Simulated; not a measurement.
# Mg2NCl: single points about a listed cell, part 2 of 2

How do energy, forces, pressure and gap of Mg2NCl change under random distortions, swapped elements, distortions that keep the symmetry? Each case is one self-consistent run.

DFT PBE, scalar-relativistic, plane waves, PAW.

### Step 5. A change within the space group

The change: strain xx, yy, zz, yz, xz, xy = +1.5, +1.5, -7.5, +0.0, +0.0, +0.0 %; atoms moved by 0.06 Å root mean square, at most 0.08 Å.

input.yaml

```yaml
crystal:
  lattice:
    - [1.6850618087, 0.9728708888, 5.5508928021]
    - [-1.6850618087, 0.9728708888, 5.5508928021]
    - [0.0, -1.9457417777, 5.5508928021]
  atoms:
    - { symbol: Mg, position: [0.2275267074, 0.2275267074, 0.2275267074] }
    - { symbol: Mg, position: [0.7724732926, 0.7724732926, 0.7724732926] }
    - { symbol: "N", position: [0.5, 0.5, 0.5] }
    - { symbol: Cl, position: [0.0, 0.0, 0.0] }
basis:
  ecutwfc: 420
kpoints:
  mp_grid: { grid: [9, 9, 9] }
hamiltonian:
  xc: pbe
scf:
  occupations: { method: gaussian, width: 0.02 }
output:
  forces: true
  stress: true
  eigenvalues: true
```

Launch:

```sh
$ dft run input.yaml --threads 1 --pin off --max-ram 1331MiB --backend cpu --events-out ev --progress --plain --runs-dir out
```

The program printed:

```text
Warning: RAYON_NUM_THREADS=1 ignored (pool sized by the plan → 1); use --threads N
basis.fft_grid_basis auto: the FFT boxes are laid along the combinations [[1, 0, -1], [0, 1, -1], [0, 0, 1]] of the cell's own vectors, 3.370, 3.370 and 5.882 Å long. The dense box has 24×24×40 points. Along the cell's own vectors, as sized, it would have 40×40×40, 2.78 times as many. Of the 12 symmetry operations that the crystal satisfies within crystal.symmetry.tolerance (time reversal apart; of a slab, those that keep its plane) the dense box along the cell's own vectors carries 12, and the one as laid loses 8 of those. basis.fft_grid_basis: typed keeps the cell's own vectors: state it where this run's energies or levels are differenced outside the engine with another run's, or held beside a run that keeps those vectors.
Engine: dft, aarch64-unknown-linux-gnu
Pseudopotentials: kind: paw
Pseudopotential: Mg, paw, valence charge 10, recommended cutoff 420 eV (normal), Mg.paw
Pseudopotential: N, paw, valence charge 5, recommended cutoff 420 eV (normal), N.paw
Pseudopotential: Cl, paw, valence charge 7, recommended cutoff 420 eV (normal), Cl.paw
Functional definition: PBE
  parameter kappa = 0.804
  parameter beta = 0.06672455060314922
  exchange = pbe_x(kappa = kappa, mu = beta*pi^2/3)
  correlation = pbe_c(beta = beta)
Crystal: 4 atoms, lattice volume = 54.599 Å³
Basis set: ecut = 420 eV, 1075 PW (Γ), FFT grids on a1−a3, a2−a3, a3, exchange–correlation on 48×48×80 points (8 copies of the dense FFT grid, shifted against one another)
Bands: 20, of which v1, the nominal top of the filled ones, is band 16 counted from 1 (15 counted from 0)
Symmetry: 12 space group operations
Space group: R-3m (ITA 166), of the structure as read, at distance tolerance 3.8e-5 Å
k-points: 85 of 729
Non-local potential: Mg, projectors of the file, l = 0: 3, l = 1: 2, l = 2: 1
Non-local potential: N, projectors of the file, l = 0: 2, l = 1: 2, l = 2: 1
Non-local potential: Cl, projectors of the file, l = 0: 2, l = 1: 2, l = 2: 2
PAW form: soft (Blöchl's): semilocal exchange-correlation on the pseudo side does not see the compensation charge
PAW one-centre angular grid: Mg, 110 points (default); XC on 64 Gauss nodes
PAW one-centre angular grid: N, 110 points (default); XC on 64 Gauss nodes
PAW one-centre angular grid: Cl, 110 points (default); XC on 64 Gauss nodes
Initial density: superposition of atomic densities (neutral atoms: chi_scale 0, normalization atom), corrected by the library's trained network
Initial wavefunctions: pseudopotential atomic-orbital guess
Functional: x = pbe(κ = 0.804, μ = 0.2195149727645171), c = pbe(β = 0.06672455060314922)
SCF iter   1: F=—  HF=-5315.455047 eV  |F-HF|=—  |Δ(HF+E_count)|=         —  Δρ=2.54e-3  dr2=5.32e-3  ethr=1.77e-3  ⟨swp⟩=6.2  Hψ=8168  notcnv=0
preconditioner: auto → none  [insulator: Δε(μ)=2.566 eV  Ē_g=12.066 eV  σ=0.020 eV  W_gap=1.00  n_scr=16 (ndim 8)  ℏωp=20.1 eV  f_vac=0.000  D(μ)=0.00/eV (n_scr^D=0)  ε∞_Penn≈3.8]
SCF iter   2: F=—  HF=-5315.453156 eV  |F-HF|=—  |Δ(HF+E_count)|=   1.89e-3  Δρ=7.51e-4  dr2=3.65e-4  ethr=1.66e-5  ⟨swp⟩=2.7  Hψ=3828  notcnv=0
SCF iter   3: F=—  HF=-5315.453049 eV  |F-HF|=—  |Δ(HF+E_count)|=   1.07e-4  Δρ=2.43e-4  dr2=1.94e-5  ethr=1.14e-6  ⟨swp⟩=3.0  Hψ=3080  notcnv=0
SCF iter   4: F=—  HF=-5315.453067 eV  |F-HF|=—  |Δ(HF+E_count)|=   1.84e-5  Δρ=6.72e-5  dr2=1.15e-6  ethr=6.06e-8  ⟨swp⟩=2.2  Hψ=2432  notcnv=0
iter 5 did not close the SCF: its close was put off for the readings that it lacked (scf_convergence_deferred on its scf_iter line)
SCF iter   5: F=-5315.453069 eV  HF=-5315.453069 eV  |F-HF|=4.36e-9  |Δ(HF+E_count)|=   1.39e-6  Δρ=5.46e-6  dr2=1.51e-8  ethr=3.59e-9  ⟨swp⟩=2.0  Hψ=2371  notcnv=0
SCF iter   6: F=-5315.453069 eV  HF=-5315.453069 eV  |F-HF|=3.95e-10  |Δ(HF+E_count)|=   3.12e-9  Δρ=1.09e-6  dr2=3.96e-10  ethr=4.71e-11  ⟨swp⟩=2.1  Hψ=5664  notcnv=0
the search or the solves at the SCF's close seem to have found levels that the self-consistency loop had missed (the run counts 1). By its estimate they hold under 1e-12 electrons; where the run keeps them, the occupations were computed again with them
SCF 1 converged in 6 iterations: F = -5315.453069 eV  dr2 = 3.96e-10
SCF converged after 6 iterations
Free energy (F): -5315.453069 eV
Harris-Foulkes:  -5315.453069 eV  (|F-HF|=3.95e-10)
Internal energy: -5315.453069 eV  (E = F + TS)
E sigma→0 (E₀):  -5315.453069 eV
Fermi energy:    9.502122 eV
--- Per-component energies (eV) ---
  E_band       = -630.338955
  E_kinetic    = 447.552785
  E_local      = -3408.865573  (includes V_loc(G=0)·N_el)
  E_nonlocal   = 263.931530
  E_hartree    = 1207.585346
  E_xc         = -228.453423
  E_vxc        = -277.618878  (∫ρ·V_xc dr)
  E_paw        = -1370.515749  (= ΣΔE_a)
  E_vpaw       = -70.510105  (= ΣTr[D̂ρ^β])
  E_aug_tail   = 0.000167  (compensation charges beyond the density's cutoff)
  E_ewald      = -2226.688152
  E_smearing   = -0.000000  (= −TS)
  E_closure    = 0.000000  (closes the sum)
  Σ components = -5315.453069   (vs F -5315.453069, Δ=0.00e0)
--- Forces (eV/Å), atoms counted from 1 ---
  atom   1  Mg     0.00000000     0.00000000    -0.94932424
  atom   2  Mg     0.00000000    -0.00000000     0.94932424
  atom   3  N     -0.00000000     0.00000000     0.00000000
  atom   4  Cl     0.00000000     0.00000000     0.00000000
  max |Σ_I F_I| component: 4.21e-29 eV/Å
--- Stress (GPa, compression-positive) ---
       -1.576589       0.000000      -0.000000
        0.000000      -1.576589      -0.000000
        0.000000      -0.000000       9.785878
  P = ⅓ Tr σ = 2.2109 GPa (22.109 kbar)
--- Band table (eV; the first three rows and the last of 85) ---
  k-point 0: bands = ["-66.3487", "-66.3404", "-33.1778", "-33.1278", "-33.0707", "-33.0707", "-33.0556", "-33.0556", "-9.2518", "-4.2881", "1.3695", "4.6224", "4.6224", "7.6323", "8.2538", "8.2538", "10.7503", "12.5452", "16.1404", "16.1404"]
  k-point 1: bands = ["-66.3484", "-66.3405", "-33.1765", "-33.1295", "-33.0717", "-33.0717", "-33.0573", "-33.0555", "-9.1663", "-4.2094", "1.5057", "4.0932", "4.5216", "7.5150", "7.5999", "8.1469", "11.4621", "13.1295", "15.2651", "16.5181"]
  k-point 2: bands = ["-66.3475", "-66.3408", "-33.1728", "-33.1343", "-33.0744", "-33.0741", "-33.0613", "-33.0553", "-8.9375", "-3.9972", "1.8770", "2.9843", "4.2823", "6.3077", "7.3860", "7.8960", "12.6231", "13.5534", "14.9257", "15.5860"]
  k-point 84: bands = ["-66.3483", "-66.3405", "-33.1749", "-33.1312", "-33.0717", "-33.0717", "-33.0573", "-33.0556", "-9.1308", "-4.4143", "2.3044", "4.0041", "4.5282", "6.1939", "7.7002", "8.1157", "12.9420", "13.3961", "15.1856", "15.5983"]
```

Wall time 9.2 s (1 thread of an Arm CPU, shared host); peak memory 0.4 GiB.

### Step 6. A change within the space group

The change: strain xx, yy, zz, yz, xz, xy = +3.3, +3.3, +4.8, +0.0, +0.0, +0.0 %; atoms moved by 0.06 Å root mean square, at most 0.08 Å.

Edit input.yaml of step 5 so:

```diff
@@ -2,5 +2,5 @@
   lattice:
-    - [1.6850618087, 0.9728708888, 5.5508928021]
-    - [-1.6850618087, 0.9728708888, 5.5508928021]
-    - [0.0, -1.9457417777, 5.5508928021]
+    - [1.7157509278, 0.99058926, 6.2921404021]
+    - [-1.7157509278, 0.99058926, 6.2921404021]
+    - [0.0, -1.98117852, 6.2921404021]
   atoms:
```

Launch:

```sh
$ dft run input.yaml --threads 1 --pin off --max-ram 1331MiB --backend cpu --events-out ev --progress --plain --runs-dir out
```

The program printed:

```text
Warning: RAYON_NUM_THREADS=1 ignored (pool sized by the plan → 1); use --threads N
basis.fft_grid_basis auto: the FFT boxes are laid along the combinations [[1, 0, -1], [0, 1, -1], [0, 0, 1]] of the cell's own vectors, 3.432, 3.432 and 6.597 Å long. The dense box has 24×24×45 points. Along the cell's own vectors, as sized, it would have 45×45×45, 3.52 times as many. Of the 12 symmetry operations that the crystal satisfies within crystal.symmetry.tolerance (time reversal apart; of a slab, those that keep its plane) the dense box along the cell's own vectors carries 12, and the one as laid loses 8 of those. basis.fft_grid_basis: typed keeps the cell's own vectors: state it where this run's energies or levels are differenced outside the engine with another run's, or held beside a run that keeps those vectors.
Engine: dft, aarch64-unknown-linux-gnu
Pseudopotentials: kind: paw
Pseudopotential: Mg, paw, valence charge 10, recommended cutoff 420 eV (normal), Mg.paw
Pseudopotential: N, paw, valence charge 5, recommended cutoff 420 eV (normal), N.paw
Pseudopotential: Cl, paw, valence charge 7, recommended cutoff 420 eV (normal), Cl.paw
Functional definition: PBE
  parameter kappa = 0.804
  parameter beta = 0.06672455060314922
  exchange = pbe_x(kappa = kappa, mu = beta*pi^2/3)
  correlation = pbe_c(beta = beta)
Crystal: 4 atoms, lattice volume = 64.165 Å³
Basis set: ecut = 420 eV, 1245 PW (Γ), FFT grids on a1−a3, a2−a3, a3, exchange–correlation on 48×48×90 points (8 copies of the dense FFT grid, shifted against one another)
Bands: 20, of which v1, the nominal top of the filled ones, is band 16 counted from 1 (15 counted from 0)
Symmetry: 12 space group operations
Space group: R-3m (ITA 166), of the structure as read, at distance tolerance 4.0e-5 Å
k-points: 85 of 729
Non-local potential: Mg, projectors of the file, l = 0: 3, l = 1: 2, l = 2: 1
Non-local potential: N, projectors of the file, l = 0: 2, l = 1: 2, l = 2: 1
Non-local potential: Cl, projectors of the file, l = 0: 2, l = 1: 2, l = 2: 2
PAW form: soft (Blöchl's): semilocal exchange-correlation on the pseudo side does not see the compensation charge
PAW one-centre angular grid: Mg, 110 points (default); XC on 64 Gauss nodes
PAW one-centre angular grid: N, 110 points (default); XC on 64 Gauss nodes
PAW one-centre angular grid: Cl, 110 points (default); XC on 64 Gauss nodes
Initial density: superposition of atomic densities (neutral atoms: chi_scale 0, normalization atom), corrected by the library's trained network
Initial wavefunctions: pseudopotential atomic-orbital guess
Functional: x = pbe(κ = 0.804, μ = 0.2195149727645171), c = pbe(β = 0.06672455060314922)
SCF iter   1: F=—  HF=-5315.299324 eV  |F-HF|=—  |Δ(HF+E_count)|=         —  Δρ=1.47e-3  dr2=2.09e-3  ethr=1.77e-3  ⟨swp⟩=6.9  Hψ=7916  notcnv=0
preconditioner: auto → none  [insulator: Δε(μ)=0.949 eV  Ē_g=11.071 eV  σ=0.020 eV  W_gap=1.00  n_scr=16 (ndim 8)  ℏωp=18.5 eV  f_vac=0.000  D(μ)=0.00/eV (n_scr^D=0)  ε∞_Penn≈3.8]
SCF iter   2: F=—  HF=-5315.298805 eV  |F-HF|=—  |Δ(HF+E_count)|=   5.19e-4  Δρ=5.76e-4  dr2=1.99e-4  ethr=6.53e-6  ⟨swp⟩=2.9  Hψ=4228  notcnv=0
SCF iter   3: F=—  HF=-5315.298815 eV  |F-HF|=—  |Δ(HF+E_count)|=   1.04e-5  Δρ=2.17e-4  dr2=2.07e-5  ethr=6.22e-7  ⟨swp⟩=2.0  Hψ=2285  notcnv=0
SCF iter   4: F=—  HF=-5315.298825 eV  |F-HF|=—  |Δ(HF+E_count)|=   1.01e-5  Δρ=4.50e-5  dr2=9.75e-7  ethr=6.47e-8  ⟨swp⟩=2.0  Hψ=2238  notcnv=0
iter 5 did not close the SCF: its close was put off for the readings that it lacked (scf_convergence_deferred on its scf_iter line)
SCF iter   5: F=-5315.298826 eV  HF=-5315.298826 eV  |F-HF|=1.94e-8  |Δ(HF+E_count)|=   8.56e-7  Δρ=8.07e-6  dr2=3.35e-8  ethr=3.05e-9  ⟨swp⟩=2.0  Hψ=2380  notcnv=0
SCF iter   6: F=-5315.298826 eV  HF=-5315.298826 eV  |F-HF|=6.91e-11  |Δ(HF+E_count)|=   1.42e-9  Δρ=1.22e-6  dr2=7.20e-10  ethr=1.05e-10  ⟨swp⟩=2.1  Hψ=5744  notcnv=0
SCF 1 converged in 6 iterations: F = -5315.298826 eV  dr2 = 7.20e-10
SCF converged after 6 iterations
Free energy (F): -5315.298826 eV
Harris-Foulkes:  -5315.298826 eV  (|F-HF|=6.91e-11)
Internal energy: -5315.298826 eV  (E = F + TS)
E sigma→0 (E₀):  -5315.298826 eV
Fermi energy:    7.222716 eV
--- Per-component energies (eV) ---
  E_band       = -687.291945
  E_kinetic    = 440.067200
  E_local      = -3604.081365  (includes V_loc(G=0)·N_el)
  E_nonlocal   = 263.725736
  E_hartree    = 1279.603804
  E_xc         = -225.449427
  E_vxc        = -273.551485  (∫ρ·V_xc dr)
  E_paw        = -1371.276934  (= ΣΔE_a)
  E_vpaw       = -72.660069  (= ΣTr[D̂ρ^β])
  E_aug_tail   = 0.000173  (compensation charges beyond the density's cutoff)
  E_ewald      = -2097.888012
  E_smearing   = -0.000000  (= −TS)
  E_closure    = 0.000000  (closes the sum)
  Σ components = -5315.298826   (vs F -5315.298826, Δ=0.00e0)
--- Forces (eV/Å), atoms counted from 1 ---
  atom   1  Mg    -0.00000000    -0.00000000    -1.66129692
  atom   2  Mg     0.00000000     0.00000000     1.66129692
  atom   3  N     -0.00000000     0.00000000     0.00000000
  atom   4  Cl    -0.00000000     0.00000000     0.00000000
  max |Σ_I F_I| component: 4.63e-18 eV/Å
--- Stress (GPa, compression-positive) ---
       -7.520910       0.000000      -0.000000
        0.000000      -7.520910       0.000000
       -0.000000       0.000000     -11.199545
  P = ⅓ Tr σ = -8.7471 GPa (-87.471 kbar)
--- Band table (eV; the first three rows and the last of 85) ---
  k-point 0: bands = ["-68.5297", "-68.5269", "-35.3211", "-35.2975", "-35.2605", "-35.2605", "-35.2551", "-35.2551", "-10.2959", "-5.7776", "0.1328", "3.4057", "3.4057", "5.2582", "6.7627", "6.7627", "7.6824", "11.0637", "13.4869", "14.4996"]
  k-point 1: bands = ["-68.5296", "-68.5269", "-35.3204", "-35.2981", "-35.2616", "-35.2611", "-35.2563", "-35.2551", "-10.2238", "-5.6986", "0.2633", "2.9046", "3.3163", "5.2524", "5.9746", "6.6662", "8.4282", "11.6267", "12.9838", "14.5582"]
  k-point 2: bands = ["-68.5292", "-68.5270", "-35.3185", "-35.3000", "-35.2643", "-35.2624", "-35.2593", "-35.2554", "-10.0324", "-5.4862", "0.6209", "1.8693", "3.1025", "4.7877", "5.2590", "6.4372", "9.5039", "11.8343", "12.6611", "13.5830"]
  k-point 84: bands = ["-68.5296", "-68.5269", "-35.3201", "-35.2985", "-35.2616", "-35.2611", "-35.2563", "-35.2552", "-10.2129", "-5.7727", "0.7610", "2.7990", "3.3180", "4.1217", "6.1650", "6.6573", "10.3182", "10.6034", "12.9108", "13.4674"]
```

It took 8.8 s on 1 thread of an Arm CPU, shared host; peak memory 0.41 GiB.

### Step 7. Random moves and strain, cell strained

Against the listed cell: strain xx, yy, zz, yz, xz, xy = +0.9, +3.2, -0.7, -1.9, +0.3, +3.0 %; atoms moved by 0.03 Å root mean square, at most 0.04 Å.

input.yaml

```yaml
crystal:
  lattice:
    - [1.7194219027, 0.9240511534, 5.9442270115]
    - [-1.6310394219, 0.8244111564, 5.9356911851]
    - [-0.0420995282, -2.0954944102, 5.9953865353]
  atoms:
    - { symbol: Mg, position: [0.2250456892, 0.2147967928, 0.226288666] }
    - { symbol: Mg, position: [0.7846740746, 0.7698426811, 0.7761736732] }
    - { symbol: "N", position: [0.4938133103, 0.5047546996, 0.4989815392] }
    - { symbol: Cl, position: [-0.0035318911, 0.0106070094, -0.0014479104] }
basis:
  ecutwfc: 420
kpoints:
  mp_grid: { grid: [9, 9, 9] }
hamiltonian:
  xc: pbe
scf:
  occupations: { method: gaussian, width: 0.02 }
output:
  forces: true
  stress: true
  eigenvalues: true
```

Launch:

```sh
$ dft run input.yaml --threads 1 --pin off --max-ram 1331MiB --backend cpu --events-out ev --progress --plain --runs-dir out
```

The program printed:

```text
Warning: RAYON_NUM_THREADS=1 ignored (pool sized by the plan → 1); use --threads N
basis.fft_grid_basis auto: the FFT boxes are laid along the combinations [[1, -1, 0], [0, 1, -1], [0, 1, 0]] of the cell's own vectors, 3.352, 3.325 and 6.211 Å long. The dense box has 24×24×45 points. Along the cell's own vectors, as sized, it would have 45×45×45, 3.52 times as many. basis.fft_grid_basis: typed keeps the cell's own vectors: state it where this run's energies or levels are differenced outside the engine with another run's, or held beside a run that keeps those vectors.
Engine: dft, aarch64-unknown-linux-gnu
Pseudopotentials: kind: paw
Pseudopotential: Mg, paw, valence charge 10, recommended cutoff 420 eV (normal), Mg.paw
Pseudopotential: N, paw, valence charge 5, recommended cutoff 420 eV (normal), N.paw
Pseudopotential: Cl, paw, valence charge 7, recommended cutoff 420 eV (normal), Cl.paw
Functional definition: PBE
  parameter kappa = 0.804
  parameter beta = 0.06672455060314922
  exchange = pbe_x(kappa = kappa, mu = beta*pi^2/3)
  correlation = pbe_c(beta = beta)
Crystal: 4 atoms, lattice volume = 59.213 Å³
Basis set: ecut = 420 eV, 1159 PW (Γ), FFT grids on a1−a2, a2−a3, a2, exchange–correlation on 48×48×90 points (8 copies of the dense FFT grid, shifted against one another)
Bands: 20, of which v1, the nominal top of the filled ones, is band 16 counted from 1 (15 counted from 0)
Symmetry: 1 space group operations
Space group: P1 (ITA 1), of the structure as read, at distance tolerance 3.9e-5 Å
k-points: 365 of 729 (time reversal used)
Non-local potential: Mg, projectors of the file, l = 0: 3, l = 1: 2, l = 2: 1
Non-local potential: N, projectors of the file, l = 0: 2, l = 1: 2, l = 2: 1
Non-local potential: Cl, projectors of the file, l = 0: 2, l = 1: 2, l = 2: 2
PAW form: soft (Blöchl's): semilocal exchange-correlation on the pseudo side does not see the compensation charge
PAW one-centre angular grid: Mg, 110 points (default); XC on 64 Gauss nodes
PAW one-centre angular grid: N, 110 points (default); XC on 64 Gauss nodes
PAW one-centre angular grid: Cl, 110 points (default); XC on 64 Gauss nodes
Initial density: superposition of atomic densities (neutral atoms: chi_scale 0, normalization atom), corrected by the library's trained network
Initial wavefunctions: pseudopotential atomic-orbital guess
Functional: x = pbe(κ = 0.804, μ = 0.2195149727645171), c = pbe(β = 0.06672455060314922)
SCF iter   1: F=—  HF=-5315.565080 eV  |F-HF|=—  |Δ(HF+E_count)|=         —  Δρ=1.60e-3  dr2=2.15e-3  ethr=1.77e-3  ⟨swp⟩=6.2  Hψ=34848  notcnv=0
preconditioner: auto → none  [insulator: Δε(μ)=2.058 eV  Ē_g=11.614 eV  σ=0.020 eV  W_gap=1.00  n_scr=16 (ndim 8)  ℏωp=19.3 eV  f_vac=0.000  D(μ)=0.00/eV (n_scr^D=0)  ε∞_Penn≈3.8]
SCF iter   2: F=—  HF=-5315.564151 eV  |F-HF|=—  |Δ(HF+E_count)|=   9.28e-4  Δρ=6.56e-4  dr2=2.89e-4  ethr=6.71e-6  ⟨swp⟩=2.0  Hψ=16750  notcnv=0
SCF iter   3: F=—  HF=-5315.564072 eV  |F-HF|=—  |Δ(HF+E_count)|=   7.92e-5  Δρ=1.89e-4  dr2=1.54e-5  ethr=9.03e-7  ⟨swp⟩=2.0  Hψ=12811  notcnv=0
SCF iter   4: F=—  HF=-5315.564044 eV  |F-HF|=—  |Δ(HF+E_count)|=   2.79e-5  Δρ=6.59e-5  dr2=1.97e-6  ethr=4.81e-8  ⟨swp⟩=2.0  Hψ=12398  notcnv=0
SCF iter   5: F=—  HF=-5315.564045 eV  |F-HF|=—  |Δ(HF+E_count)|=   8.54e-7  Δρ=2.67e-5  dr2=1.07e-6  ethr=6.17e-9  ⟨swp⟩=3.0  Hψ=13120  notcnv=0
SCF iter   6: F=-5315.564045 eV  HF=-5315.564045 eV  |F-HF|=1.51e-9  |Δ(HF+E_count)|=   1.33e-7  Δρ=4.40e-6  dr2=7.84e-9  ethr=3.13e-10  ⟨swp⟩=3.0  Hψ=29248  notcnv=0
SCF 1 converged in 6 iterations: F = -5315.564045 eV  dr2 = 7.84e-9
SCF converged after 6 iterations
Free energy (F): -5315.564045 eV
Harris-Foulkes:  -5315.564045 eV  (|F-HF|=1.51e-9)
Internal energy: -5315.564045 eV  (E = F + TS)
E sigma→0 (E₀):  -5315.564045 eV
Fermi energy:    8.029324 eV
--- Per-component energies (eV) ---
  E_band       = -661.248621
  E_kinetic    = 444.764782
  E_local      = -3597.775629  (includes V_loc(G=0)·N_el)
  E_nonlocal   = 263.835978
  E_hartree    = 1287.477884
  E_xc         = -227.264460
  E_vxc        = -275.998596  (∫ρ·V_xc dr)
  E_paw        = -1370.696433  (= ΣΔE_a)
  E_vpaw       = -71.034584  (= ΣTr[D̂ρ^β])
  E_aug_tail   = 0.000175  (compensation charges beyond the density's cutoff)
  E_ewald      = -2115.906342
  E_smearing   = -0.000000  (= −TS)
  E_closure    = 0.000000  (closes the sum)
  Σ components = -5315.564045   (vs F -5315.564045, Δ=0.00e0)
--- Forces (eV/Å), atoms counted from 1 ---
  atom   1  Mg    -0.12478038     0.25968141     0.08653878
  atom   2  Mg    -0.20787347    -0.16843793    -0.04191142
  atom   3  N      0.31182658    -0.06373063     0.11652094
  atom   4  Cl     0.02082397    -0.02751117    -0.16110366
  max |Σ_I F_I| component: 4.46e-5 eV/Å
--- Stress (GPa, compression-positive) ---
       -3.157296      -4.300517       0.668848
       -4.300517      -4.477757       1.739377
        0.668849       1.739376       0.820611
  P = ⅓ Tr σ = -2.2715 GPa (-22.715 kbar)
--- Band table (eV; the first three rows and the last of 365) ---
  k-point 0: bands = ["-67.5696", "-67.5095", "-34.3842", "-34.3063", "-34.3002", "-34.2807", "-34.2396", "-34.2208", "-9.3517", "-5.6171", "0.9551", "4.4113", "4.6358", "6.1271", "6.7584", "7.0187", "9.0400", "11.9774", "15.1801", "15.5947"]
  k-point 1: bands = ["-67.5695", "-67.5094", "-34.3834", "-34.3113", "-34.2974", "-34.2812", "-34.2409", "-34.2210", "-9.2744", "-5.5370", "1.0882", "3.9936", "4.4556", "6.0835", "6.1891", "6.7900", "9.7386", "12.5455", "14.4845", "15.4448"]
  k-point 2: bands = ["-67.5692", "-67.5093", "-34.3816", "-34.3196", "-34.2950", "-34.2825", "-34.2442", "-34.2213", "-9.0687", "-5.3219", "1.4562", "2.9357", "4.2444", "4.9567", "6.0222", "6.5734", "10.8715", "12.9968", "13.9578", "14.4897"]
  k-point 364: bands = ["-67.5687", "-67.5090", "-34.3788", "-34.3230", "-34.2992", "-34.2865", "-34.2404", "-34.2317", "-8.6498", "-4.8746", "1.1938", "2.3179", "3.3209", "4.0301", "5.6433", "6.3930", "11.2483", "12.7614", "13.3363", "13.7454"]
```

Run time: 56 s. Hardware: 1 thread of an Arm CPU, shared host; peak memory 0.69 GiB.

Sizes of the forces (eV/Å): Mg1 0.30, Mg2 0.27, N3 0.34, Cl4 0.16.

### Step 8. Results

The summary covers parts 1 to 2.

| step | case | energy (meV/atom) | pressure (GPa) | largest force (eV/Å) | gap on the mesh (eV) |
| --- | --- | --- | --- | --- | --- |
| 3 | one element swapped, cell strained: Cl → I | n/a | 3.4 | 1.61 | 1.60 |
| 5 | a change within the space group | +0.0 | 2.2 | 0.95 | 2.50 |
| 6 | a change within the space group | +38.6 | -8.7 | 1.66 | 0.92 |
| 7 | random moves and strain, cell strained | -27.7 | -2.3 | 0.34 | 2.02 |

Energies are counted from step 5, with the smearing taken to zero. Other atoms or functionals have another zero of energy (n/a). 

In words: Among the distorted cells of the listed formula and level the largest force, 1.66 eV/Å, comes in step 6, shared by 2 atoms. Among the distorted cells of the listed formula and level the gap runs from 0.92 eV to 2.50 eV. These runs have no spin-orbit coupling; with I it would split and shift bands.

The gaps are Kohn-Sham values of a semilocal functional, not quasiparticle or optical gaps. Such gaps usually fall short of the measured ones; spin-orbit coupling, left out here, narrows gaps with I, so the two errors partly cancel.
